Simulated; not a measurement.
# GeH2+ (doublet): PBE, BLYP, r2SCAN over a scan of the distance Ge1–H2, aug-cc-pVDZ, part 2 of 3

Gaussian basis; aug-cc-pVDZ, all electrons in the functionals. The steps go on from the part before.

## 18. BLYP, 2.113 Å

File in.yaml:

```yaml
crystal:
  periodic: [false, false, false]
  atoms:
    - {symbol: Ge, position_ang: [0.000000, -0.024397, 0.006594]}
    - {symbol: H, position_ang: [0.000000, 1.017542, -1.831647]}
    - {symbol: H, position_ang: [0.000000, 0.740723, 1.356456]}
basis:
  gaussian: {orbitals: aug-cc-pVDZ}
total_charge: 1
magnetization: {spin_polarized: true, initial_magnetization: 1}
hamiltonian: {xc: {name: BLYP}}
```

Run with:

```sh
$ dft run in.yaml --threads 1 --pin off --events-out ev --progress --plain --max-ram 2393MiB
```

Standard output, cut to the lines that bear on the results:

```text
Functional definition: BLYP
  name "BLYP"
  cite "Becke, Phys. Rev. A 38, 3098 (1988) doi:10.1103/PhysRevA.38.3098"
  cite "Lee, Yang & Parr, Phys. Rev. B 37, 785 (1988) doi:10.1103/PhysRevB.37.785"
[...]
573 factors; their error is unknown
[...]
mean field -56540.11241492 eV, -2077.8108069835 hartree, gradient 5.2e-5 eV, S^2 0.765778; 0 other end points of the search recorded, 0 dependent functions left out
reference -56540.11266163 eV, -2077.8108160500 hartree; 17, 16 occupied and 37, 38 virtual orbitals, 573 factors
Total energy: -56540.11266163 eV, -2077.8108160500 hartree
```

Wall time 3 s (1 thread of AMD EPYC, shared host).

From the report: ⟨S²⟩ of the determinant 0.766 (pure doublet: 0.75).

From 1.552 Å: +76.4 kJ/mol.

## 19. BLYP, 2.454 Å

File in.yaml:

```yaml
crystal:
  periodic: [false, false, false]
  atoms:
    - {symbol: Ge, position_ang: [0.000000, -0.026668, 0.010599]}
    - {symbol: H, position_ang: [0.000000, 1.183423, -2.124301]}
    - {symbol: H, position_ang: [0.000000, 0.738452, 1.360461]}
basis:
  gaussian: {orbitals: aug-cc-pVDZ}
total_charge: 1
magnetization: {spin_polarized: true, initial_magnetization: 1}
hamiltonian: {xc: {name: BLYP}}
```

Same command.

Standard output, cut to the lines that bear on the results:

```text
Functional definition: BLYP
  name "BLYP"
  cite "Becke, Phys. Rev. A 38, 3098 (1988) doi:10.1103/PhysRevA.38.3098"
  cite "Lee, Yang & Parr, Phys. Rev. B 37, 785 (1988) doi:10.1103/PhysRevB.37.785"
[...]
573 factors; their error is unknown
[...]
mean field -56539.64503893 eV, -2077.7936312327 hartree, gradient 3.0e-5 eV, S^2 0.776876; 0 other end points of the search recorded, 0 dependent functions left out
reference -56539.64530252 eV, -2077.7936409196 hartree; 17, 16 occupied and 37, 38 virtual orbitals, 573 factors
Total energy: -56539.64530252 eV, -2077.7936409196 hartree
```

Wall time 3.6 s (1 thread of AMD EPYC, shared host).

From the report: ⟨S²⟩ of the determinant 0.777 (pure doublet: 0.75).

From 1.552 Å: +121.5 kJ/mol.

## 20. BLYP, 2.877 Å

File in.yaml:

```yaml
crystal:
  periodic: [false, false, false]
  atoms:
    - {symbol: Ge, position_ang: [0.000000, -0.029484, 0.015567]}
    - {symbol: H, position_ang: [0.000000, 1.389192, -2.487329]}
    - {symbol: H, position_ang: [0.000000, 0.735636, 1.365429]}
basis:
  gaussian: {orbitals: aug-cc-pVDZ}
total_charge: 1
magnetization: {spin_polarized: true, initial_magnetization: 1}
hamiltonian: {xc: {name: BLYP}}
```

The command is unchanged.

Standard output, cut to the lines that bear on the results:

```text
Functional definition: BLYP
  name "BLYP"
  cite "Becke, Phys. Rev. A 38, 3098 (1988) doi:10.1103/PhysRevA.38.3098"
  cite "Lee, Yang & Parr, Phys. Rev. B 37, 785 (1988) doi:10.1103/PhysRevB.37.785"
[...]
573 factors; their error is unknown
[...]
mean field -56539.39988511 eV, -2077.7846219963 hartree, gradient 3.3e-5 eV, S^2 0.761872; 0 other end points of the search recorded, 0 dependent functions left out
reference -56539.40016182 eV, -2077.7846321649 hartree; 17, 16 occupied and 37, 38 virtual orbitals, 573 factors
Total energy: -56539.40016182 eV, -2077.7846321649 hartree
```

It took 3.2 s on 1 thread of AMD EPYC, shared host.

From the report: ⟨S²⟩ of the determinant 0.762 (pure doublet: 0.75).

From 1.552 Å: +145.2 kJ/mol.

## 21. BLYP, 3.351 Å

File in.yaml:

```yaml
crystal:
  periodic: [false, false, false]
  atoms:
    - {symbol: Ge, position_ang: [0.000000, -0.032639, 0.021135]}
    - {symbol: H, position_ang: [0.000000, 1.619770, -2.894126]}
    - {symbol: H, position_ang: [0.000000, 0.732481, 1.370997]}
basis:
  gaussian: {orbitals: aug-cc-pVDZ}
total_charge: 1
magnetization: {spin_polarized: true, initial_magnetization: 1}
hamiltonian: {xc: {name: BLYP}}
```

The command is unchanged.

Standard output, cut to the lines that bear on the results:

```text
Functional definition: BLYP
  name "BLYP"
  cite "Becke, Phys. Rev. A 38, 3098 (1988) doi:10.1103/PhysRevA.38.3098"
  cite "Lee, Yang & Parr, Phys. Rev. B 37, 785 (1988) doi:10.1103/PhysRevB.37.785"
[...]
573 factors; their error is unknown
[...]
mean field -56539.29136253 eV, -2077.7806338647 hartree, gradient 8.9e-5 eV, S^2 0.752563; 0 other end points of the search recorded, 0 dependent functions left out
reference -56539.29165747 eV, -2077.7806447036 hartree; 17, 16 occupied and 37, 38 virtual orbitals, 573 factors
Total energy: -56539.29165747 eV, -2077.7806447036 hartree
```

Wall time 3.4 s (1 thread of AMD EPYC, shared host).

From the report: ⟨S²⟩ of the determinant 0.753 (pure doublet: 0.75).

From 1.552 Å: +155.6 kJ/mol.

## 22. BLYP, 4.141 Å

File in.yaml:

```yaml
crystal:
  periodic: [false, false, false]
  atoms:
    - {symbol: Ge, position_ang: [0.000000, -0.037899, 0.030414]}
    - {symbol: H, position_ang: [0.000000, 2.004067, -3.572121]}
    - {symbol: H, position_ang: [0.000000, 0.727221, 1.380276]}
basis:
  gaussian: {orbitals: aug-cc-pVDZ}
total_charge: 1
magnetization: {spin_polarized: true, initial_magnetization: 1}
hamiltonian: {xc: {name: BLYP}}
```

The command is unchanged.

Standard output, cut to the lines that bear on the results:

```text
Functional definition: BLYP
  name "BLYP"
  cite "Becke, Phys. Rev. A 38, 3098 (1988) doi:10.1103/PhysRevA.38.3098"
  cite "Lee, Yang & Parr, Phys. Rev. B 37, 785 (1988) doi:10.1103/PhysRevB.37.785"
[...]
573 factors; their error is unknown
[...]
mean field -56539.21250495 eV, -2077.7777359023 hartree, gradient 3.2e-5 eV, S^2 0.750225; 2 other end points of the search recorded, 0 dependent functions left out
reference -56539.21285945 eV, -2077.7777489299 hartree; 17, 16 occupied and 37, 38 virtual orbitals, 573 factors
Total energy: -56539.21285945 eV, -2077.7777489299 hartree
```

It took 3.9 s on 1 thread of AMD EPYC, shared host.

From the report: ⟨S²⟩ of the determinant 0.750 (pure doublet: 0.75).

From 1.552 Å: +163.2 kJ/mol.

## 23. BLYP, 5.405 Å

File in.yaml:

```yaml
crystal:
  periodic: [false, false, false]
  atoms:
    - {symbol: Ge, position_ang: [0.000000, -0.046314, 0.045260]}
    - {symbol: H, position_ang: [0.000000, 2.618942, -4.656914]}
    - {symbol: H, position_ang: [0.000000, 0.718806, 1.395122]}
basis:
  gaussian: {orbitals: aug-cc-pVDZ}
total_charge: 1
magnetization: {spin_polarized: true, initial_magnetization: 1}
hamiltonian: {xc: {name: BLYP}}
```

Launched as before.

Standard output, cut to the lines that bear on the results:

```text
Functional definition: BLYP
  name "BLYP"
  cite "Becke, Phys. Rev. A 38, 3098 (1988) doi:10.1103/PhysRevA.38.3098"
  cite "Lee, Yang & Parr, Phys. Rev. B 37, 785 (1988) doi:10.1103/PhysRevB.37.785"
[...]
573 factors; their error is unknown
[...]
mean field -56539.19976649 eV, -2077.7772677723 hartree, gradient 4.0e-6 eV, S^2 0.750032; 1 other end points of the search recorded, 0 dependent functions left out
reference -56539.20015581 eV, -2077.7772820799 hartree; 17, 16 occupied and 37, 38 virtual orbitals, 573 factors
Total energy: -56539.20015581 eV, -2077.7772820799 hartree
```

Run time: 6.5 s. Hardware: 1 thread of AMD EPYC, shared host.

From the report: ⟨S²⟩ of the determinant 0.750 (pure doublet: 0.75).

From 1.552 Å: +164.5 kJ/mol.

## 24. r2SCAN, 1.264 Å

File in.yaml:

```yaml
crystal:
  periodic: [false, false, false]
  atoms:
    - {symbol: Ge, position_ang: [0.000000, -0.018745, -0.003378]}
    - {symbol: H, position_ang: [0.000000, 0.604545, -1.103017]}
    - {symbol: H, position_ang: [0.000000, 0.746375, 1.346484]}
basis:
  gaussian: {orbitals: aug-cc-pVDZ}
total_charge: 1
magnetization: {spin_polarized: true, initial_magnetization: 1}
hamiltonian: {xc: {name: r2SCAN}}
```

The command is unchanged.

Standard output, cut to the lines that bear on the results:

```text
Functional definition: r2SCAN
  name "r2SCAN"
  cite "Furness, Kaplan, Ning, Perdew & Sun, J. Phys. Chem. Lett. 11, 8208 (2020) doi:10.1021/acs.jpclett.0c02405"
  cite "Furness, Kaplan, Ning, Perdew & Sun, J. Phys. Chem. Lett. 11, 9248 (2020) doi:10.1021/acs.jpclett.0c03077"
  parent r2scan
[...]
573 factors; their error is unknown
[...]
mean field -56537.83627475 eV, -2077.7271603752 hartree, gradient 4.1e-5 eV, S^2 0.752638; 0 other end points of the search recorded, 0 dependent functions left out
reference -56537.83628437 eV, -2077.7271607288 hartree; 17, 16 occupied and 37, 38 virtual orbitals, 573 factors
Total energy: -56537.83628437 eV, -2077.7271607288 hartree
```

It took 7 s on 1 thread of AMD EPYC, shared host.

From the report: ⟨S²⟩ of the determinant 0.753 (pure doublet: 0.75).

## 25. r2SCAN, 1.363 Å

File in.yaml:

```yaml
crystal:
  periodic: [false, false, false]
  atoms:
    - {symbol: Ge, position_ang: [0.000000, -0.019404, -0.002215]}
    - {symbol: H, position_ang: [0.000000, 0.652704, -1.187981]}
    - {symbol: H, position_ang: [0.000000, 0.745716, 1.347647]}
basis:
  gaussian: {orbitals: aug-cc-pVDZ}
total_charge: 1
magnetization: {spin_polarized: true, initial_magnetization: 1}
hamiltonian: {xc: {name: r2SCAN}}
```

The command is unchanged.

Standard output, cut to the lines that bear on the results:

```text
Functional definition: r2SCAN
  name "r2SCAN"
  cite "Furness, Kaplan, Ning, Perdew & Sun, J. Phys. Chem. Lett. 11, 8208 (2020) doi:10.1021/acs.jpclett.0c02405"
  cite "Furness, Kaplan, Ning, Perdew & Sun, J. Phys. Chem. Lett. 11, 9248 (2020) doi:10.1021/acs.jpclett.0c03077"
  parent r2scan
[...]
573 factors; their error is unknown
[...]
mean field -56538.48544055 eV, -2077.7510167783 hartree, gradient 5.2e-5 eV, S^2 0.752823; 0 other end points of the search recorded, 0 dependent functions left out
reference -56538.48544926 eV, -2077.7510170986 hartree; 17, 16 occupied and 37, 38 virtual orbitals, 573 factors
Total energy: -56538.48544926 eV, -2077.7510170986 hartree
```

Wall time 7 s (1 thread of AMD EPYC, shared host).

From the report: ⟨S²⟩ of the determinant 0.753 (pure doublet: 0.75).

## 26. r2SCAN, 1.552 Å

File in.yaml:

```yaml
crystal:
  periodic: [false, false, false]
  atoms:
    - {symbol: Ge, position_ang: [0.000000, -0.020660, 0.000000]}
    - {symbol: H, position_ang: [0.000000, 0.744460, -1.349862]}
    - {symbol: H, position_ang: [0.000000, 0.744460, 1.349862]}
basis:
  gaussian: {orbitals: aug-cc-pVDZ}
total_charge: 1
magnetization: {spin_polarized: true, initial_magnetization: 1}
hamiltonian: {xc: {name: r2SCAN}}
```

The command is unchanged.

Standard output, cut to the lines that bear on the results:

```text
Functional definition: r2SCAN
  name "r2SCAN"
  cite "Furness, Kaplan, Ning, Perdew & Sun, J. Phys. Chem. Lett. 11, 8208 (2020) doi:10.1021/acs.jpclett.0c02405"
  cite "Furness, Kaplan, Ning, Perdew & Sun, J. Phys. Chem. Lett. 11, 9248 (2020) doi:10.1021/acs.jpclett.0c03077"
  parent r2scan
[...]
573 factors; their error is unknown
[...]
mean field -56538.86136925 eV, -2077.7648319034 hartree, gradient 7.1e-5 eV, S^2 0.753491; 0 other end points of the search recorded, 0 dependent functions left out
reference -56538.86137669 eV, -2077.7648321768 hartree; 17, 16 occupied and 37, 38 virtual orbitals, 573 factors
Total energy: -56538.86137669 eV, -2077.7648321768 hartree
```

It took 7.5 s on 1 thread of AMD EPYC, shared host.

From the report: ⟨S²⟩ of the determinant 0.753 (pure doublet: 0.75).

## 27. r2SCAN, 1.681 Å

File in.yaml:

```yaml
crystal:
  periodic: [false, false, false]
  atoms:
    - {symbol: Ge, position_ang: [0.000000, -0.021521, 0.001520]}
    - {symbol: H, position_ang: [0.000000, 0.807395, -1.460896]}
    - {symbol: H, position_ang: [0.000000, 0.743599, 1.351382]}
basis:
  gaussian: {orbitals: aug-cc-pVDZ}
total_charge: 1
magnetization: {spin_polarized: true, initial_magnetization: 1}
hamiltonian: {xc: {name: r2SCAN}}
output: {forces: true}
```

Same command.

Standard output:

```text
Functional definition: r2SCAN
  name "r2SCAN"
  cite "Furness, Kaplan, Ning, Perdew & Sun, J. Phys. Chem. Lett. 11, 8208 (2020) doi:10.1021/acs.jpclett.0c02405"
  cite "Furness, Kaplan, Ning, Perdew & Sun, J. Phys. Chem. Lett. 11, 9248 (2020) doi:10.1021/acs.jpclett.0c03077"
  parent r2scan
  parameter k0 = 0.174
  parameter k1 = 0.065
  parameter a1 = 4.9479
  exchange = r2scan_x(k0 = k0, k1 = k1, a1 = a1)
  correlation = r2scan_c
573 factors; their error is unknown
mean field evaluation 1: about -56538.3074 eV, gradient 7.3e0 eV
mean field evaluation 2: about -56538.6586 eV, gradient 3.5e0 eV
mean field evaluation 4: about -56538.7800 eV, gradient 2.2e-1 eV
mean field evaluation 8: about -56538.7590 eV, gradient 1.1e-2 eV
mean field evaluation 16: about -56538.7590 eV, gradient 3.5e-5 eV
mean field -56538.75903472 eV, -2077.7610711787 hartree, gradient 3.5e-5 eV, S^2 0.754760; 0 other end points of the search recorded, 0 dependent functions left out
the calculation of the forces begins
reference -56538.75904226 eV, -2077.7610714556 hartree; 17, 16 occupied and 37, 38 virtual orbitals, 573 factors
Total energy: -56538.75904226 eV, -2077.7610714556 hartree
Atom 0 at     0.000000    -0.021521     0.001520 Å, force    -0.000000     0.609913    -1.361504 eV/Å
Atom 1 at     0.000000     0.807395    -1.460896 Å, force     0.000000    -0.692145     1.277404 eV/Å
Atom 2 at     0.000000     0.743599     1.351382 Å, force     0.000000     0.082232     0.084100 eV/Å
Dipole moment:     0.000000     0.078581    -0.002129 e Å
```

Run time: 7 s. Hardware: 1 thread of AMD EPYC, shared host.

From the report: ⟨S²⟩ of the determinant 0.755 (pure doublet: 0.75).

From 1.552 Å: +9.9 kJ/mol.

## 28. r2SCAN, 1.861 Å

File in.yaml:

```yaml
crystal:
  periodic: [false, false, false]
  atoms:
    - {symbol: Ge, position_ang: [0.000000, -0.022720, 0.003634]}
    - {symbol: H, position_ang: [0.000000, 0.894957, -1.615376]}
    - {symbol: H, position_ang: [0.000000, 0.742400, 1.353496]}
basis:
  gaussian: {orbitals: aug-cc-pVDZ}
total_charge: 1
magnetization: {spin_polarized: true, initial_magnetization: 1}
hamiltonian: {xc: {name: r2SCAN}}
output: {forces: true}
```

The command is unchanged.

Standard output:

```text
Functional definition: r2SCAN
  name "r2SCAN"
  cite "Furness, Kaplan, Ning, Perdew & Sun, J. Phys. Chem. Lett. 11, 8208 (2020) doi:10.1021/acs.jpclett.0c02405"
  cite "Furness, Kaplan, Ning, Perdew & Sun, J. Phys. Chem. Lett. 11, 9248 (2020) doi:10.1021/acs.jpclett.0c03077"
  parent r2scan
  parameter k0 = 0.174
  parameter k1 = 0.065
  parameter a1 = 4.9479
  exchange = r2scan_x(k0 = k0, k1 = k1, a1 = a1)
  correlation = r2scan_c
573 factors; their error is unknown
mean field evaluation 1: about -56537.9770 eV, gradient 6.9e0 eV
mean field evaluation 2: about -56538.2900 eV, gradient 3.6e0 eV
mean field evaluation 4: about -56538.4262 eV, gradient 2.7e-1 eV
mean field evaluation 8: about -56538.4060 eV, gradient 7.0e-2 eV
mean field evaluation 16: about -56538.4061 eV, gradient 4.9e-5 eV
mean field -56538.40614612 eV, -2077.7481027619 hartree, gradient 4.9e-5 eV, S^2 0.760870; 0 other end points of the search recorded, 0 dependent functions left out
the calculation of the forces begins
reference -56538.40615427 eV, -2077.7481030613 hartree; 17, 16 occupied and 37, 38 virtual orbitals, 573 factors
Total energy: -56538.40615427 eV, -2077.7481030613 hartree
Atom 0 at     0.000000    -0.022720     0.003634 Å, force     0.000000     0.918680    -2.177622 eV/Å
Atom 1 at     0.000000     0.894957    -1.615376 Å, force     0.000000    -1.081985     2.006055 eV/Å
Atom 2 at     0.000000     0.742400     1.353496 Å, force     0.000000     0.163305     0.171566 eV/Å
Dipole moment:     0.000000     0.087779    -0.016726 e Å
```

Wall time 7 s (1 thread of AMD EPYC, shared host).

From the report: ⟨S²⟩ of the determinant 0.761 (pure doublet: 0.75).

From 1.552 Å: +43.9 kJ/mol.

## 29. r2SCAN, 2.113 Å

File in.yaml:

```yaml
crystal:
  periodic: [false, false, false]
  atoms:
    - {symbol: Ge, position_ang: [0.000000, -0.024397, 0.006594]}
    - {symbol: H, position_ang: [0.000000, 1.017542, -1.831647]}
    - {symbol: H, position_ang: [0.000000, 0.740723, 1.356456]}
basis:
  gaussian: {orbitals: aug-cc-pVDZ}
total_charge: 1
magnetization: {spin_polarized: true, initial_magnetization: 1}
hamiltonian: {xc: {name: r2SCAN}}
```

Same command.

Standard output, cut to the lines that bear on the results:

```text
Functional definition: r2SCAN
  name "r2SCAN"
  cite "Furness, Kaplan, Ning, Perdew & Sun, J. Phys. Chem. Lett. 11, 8208 (2020) doi:10.1021/acs.jpclett.0c02405"
  cite "Furness, Kaplan, Ning, Perdew & Sun, J. Phys. Chem. Lett. 11, 9248 (2020) doi:10.1021/acs.jpclett.0c03077"
  parent r2scan
[...]
573 factors; their error is unknown
[...]
mean field -56537.84264321 eV, -2077.7273944119 hartree, gradient 3.7e-5 eV, S^2 0.793898; 0 other end points of the search recorded, 0 dependent functions left out
reference -56537.84265220 eV, -2077.7273947420 hartree; 17, 16 occupied and 37, 38 virtual orbitals, 573 factors
Total energy: -56537.84265220 eV, -2077.7273947420 hartree
```

It took 7 s on 1 thread of AMD EPYC, shared host.

From the report: ⟨S²⟩ of the determinant 0.794 (pure doublet: 0.75).

From 1.552 Å: +98.3 kJ/mol.

## 30. r2SCAN, 2.454 Å

File in.yaml:

```yaml
crystal:
  periodic: [false, false, false]
  atoms:
    - {symbol: Ge, position_ang: [0.000000, -0.026668, 0.010599]}
    - {symbol: H, position_ang: [0.000000, 1.183423, -2.124301]}
    - {symbol: H, position_ang: [0.000000, 0.738452, 1.360461]}
basis:
  gaussian: {orbitals: aug-cc-pVDZ}
total_charge: 1
magnetization: {spin_polarized: true, initial_magnetization: 1}
hamiltonian: {xc: {name: r2SCAN}}
```

Launched as before.

Standard output, cut to the lines that bear on the results:

```text
Functional definition: r2SCAN
  name "r2SCAN"
  cite "Furness, Kaplan, Ning, Perdew & Sun, J. Phys. Chem. Lett. 11, 8208 (2020) doi:10.1021/acs.jpclett.0c02405"
  cite "Furness, Kaplan, Ning, Perdew & Sun, J. Phys. Chem. Lett. 11, 9248 (2020) doi:10.1021/acs.jpclett.0c03077"
  parent r2scan
[...]
573 factors; their error is unknown
[...]
mean field -56537.32746837 eV, -2077.7084620857 hartree, gradient 6.0e-5 eV, S^2 0.818348; 1 other end points of the search recorded, 0 dependent functions left out
reference -56537.32747813 eV, -2077.7084624445 hartree; 17, 16 occupied and 37, 38 virtual orbitals, 573 factors
Total energy: -56537.32747813 eV, -2077.7084624445 hartree
```

Run time: 7 s. Hardware: 1 thread of AMD EPYC, shared host.

From the report: ⟨S²⟩ of the determinant 0.818 (pure doublet: 0.75).

From 1.552 Å: +148.0 kJ/mol.

## 31. r2SCAN, 2.877 Å

File in.yaml:

```yaml
crystal:
  periodic: [false, false, false]
  atoms:
    - {symbol: Ge, position_ang: [0.000000, -0.029484, 0.015567]}
    - {symbol: H, position_ang: [0.000000, 1.389192, -2.487329]}
    - {symbol: H, position_ang: [0.000000, 0.735636, 1.365429]}
basis:
  gaussian: {orbitals: aug-cc-pVDZ}
total_charge: 1
magnetization: {spin_polarized: true, initial_magnetization: 1}
hamiltonian: {xc: {name: r2SCAN}}
output: {forces: true}
```

Launched as before.

Standard output:

```text
Functional definition: r2SCAN
  name "r2SCAN"
  cite "Furness, Kaplan, Ning, Perdew & Sun, J. Phys. Chem. Lett. 11, 8208 (2020) doi:10.1021/acs.jpclett.0c02405"
  cite "Furness, Kaplan, Ning, Perdew & Sun, J. Phys. Chem. Lett. 11, 9248 (2020) doi:10.1021/acs.jpclett.0c03077"
  parent r2scan
  parameter k0 = 0.174
  parameter k1 = 0.065
  parameter a1 = 4.9479
  exchange = r2scan_x(k0 = k0, k1 = k1, a1 = a1)
  correlation = r2scan_c
573 factors; their error is unknown
mean field evaluation 1: about -56535.3369 eV, gradient 1.1e1 eV
mean field evaluation 2: about -56531.7559 eV, gradient 1.8e1 eV
mean field evaluation 4: about -56537.0007 eV, gradient 1.5e0 eV
mean field evaluation 8: about -56537.0349 eV, gradient 4.3e-2 eV
mean field evaluation 16: about -56537.0113 eV, gradient 1.9e-4 eV
mean field -56537.01130618 eV, -2077.6968433393 hartree, gradient 1.6e-5 eV, S^2 0.787736; 1 other end points of the search recorded, 0 dependent functions left out
the calculation of the forces begins
reference -56537.01131657 eV, -2077.6968437212 hartree; 17, 16 occupied and 37, 38 virtual orbitals, 573 factors
Total energy: -56537.01131657 eV, -2077.6968437212 hartree
Atom 0 at     0.000000    -0.029484     0.015567 Å, force     0.000000    -0.206442    -0.919187 eV/Å
Atom 1 at     0.000000     1.389192    -2.487329 Å, force    -0.000000    -0.183308     0.430908 eV/Å
Atom 2 at     0.000000     0.735636     1.365429 Å, force     0.000000     0.389750     0.488279 eV/Å
Dipole moment:     0.000000     0.137572    -0.109661 e Å
```

It took 9 s on 1 thread of AMD EPYC, shared host.

From the report: ⟨S²⟩ of the determinant 0.788 (pure doublet: 0.75).

From 1.552 Å: +178.5 kJ/mol.

## 32. r2SCAN, 3.351 Å

File in.yaml:

```yaml
crystal:
  periodic: [false, false, false]
  atoms:
    - {symbol: Ge, position_ang: [0.000000, -0.032639, 0.021135]}
    - {symbol: H, position_ang: [0.000000, 1.619770, -2.894126]}
    - {symbol: H, position_ang: [0.000000, 0.732481, 1.370997]}
basis:
  gaussian: {orbitals: aug-cc-pVDZ}
total_charge: 1
magnetization: {spin_polarized: true, initial_magnetization: 1}
hamiltonian: {xc: {name: r2SCAN}}
```

Same command.

Standard output, cut to the lines that bear on the results:

```text
Functional definition: r2SCAN
  name "r2SCAN"
  cite "Furness, Kaplan, Ning, Perdew & Sun, J. Phys. Chem. Lett. 11, 8208 (2020) doi:10.1021/acs.jpclett.0c02405"
  cite "Furness, Kaplan, Ning, Perdew & Sun, J. Phys. Chem. Lett. 11, 9248 (2020) doi:10.1021/acs.jpclett.0c03077"
  parent r2scan
[...]
573 factors; their error is unknown
[...]
mean field -56536.86867428 eV, -2077.6916017138 hartree, gradient 1.8e-5 eV, S^2 0.758739; 3 other end points of the search recorded, 0 dependent functions left out
reference -56536.86868624 eV, -2077.6916021534 hartree; 17, 16 occupied and 37, 38 virtual orbitals, 573 factors
Total energy: -56536.86868624 eV, -2077.6916021534 hartree
```

It took 8.5 s on 1 thread of AMD EPYC, shared host.

From the report: ⟨S²⟩ of the determinant 0.759 (pure doublet: 0.75).

From 1.552 Å: +192.3 kJ/mol.

[end of part 2 of 3]
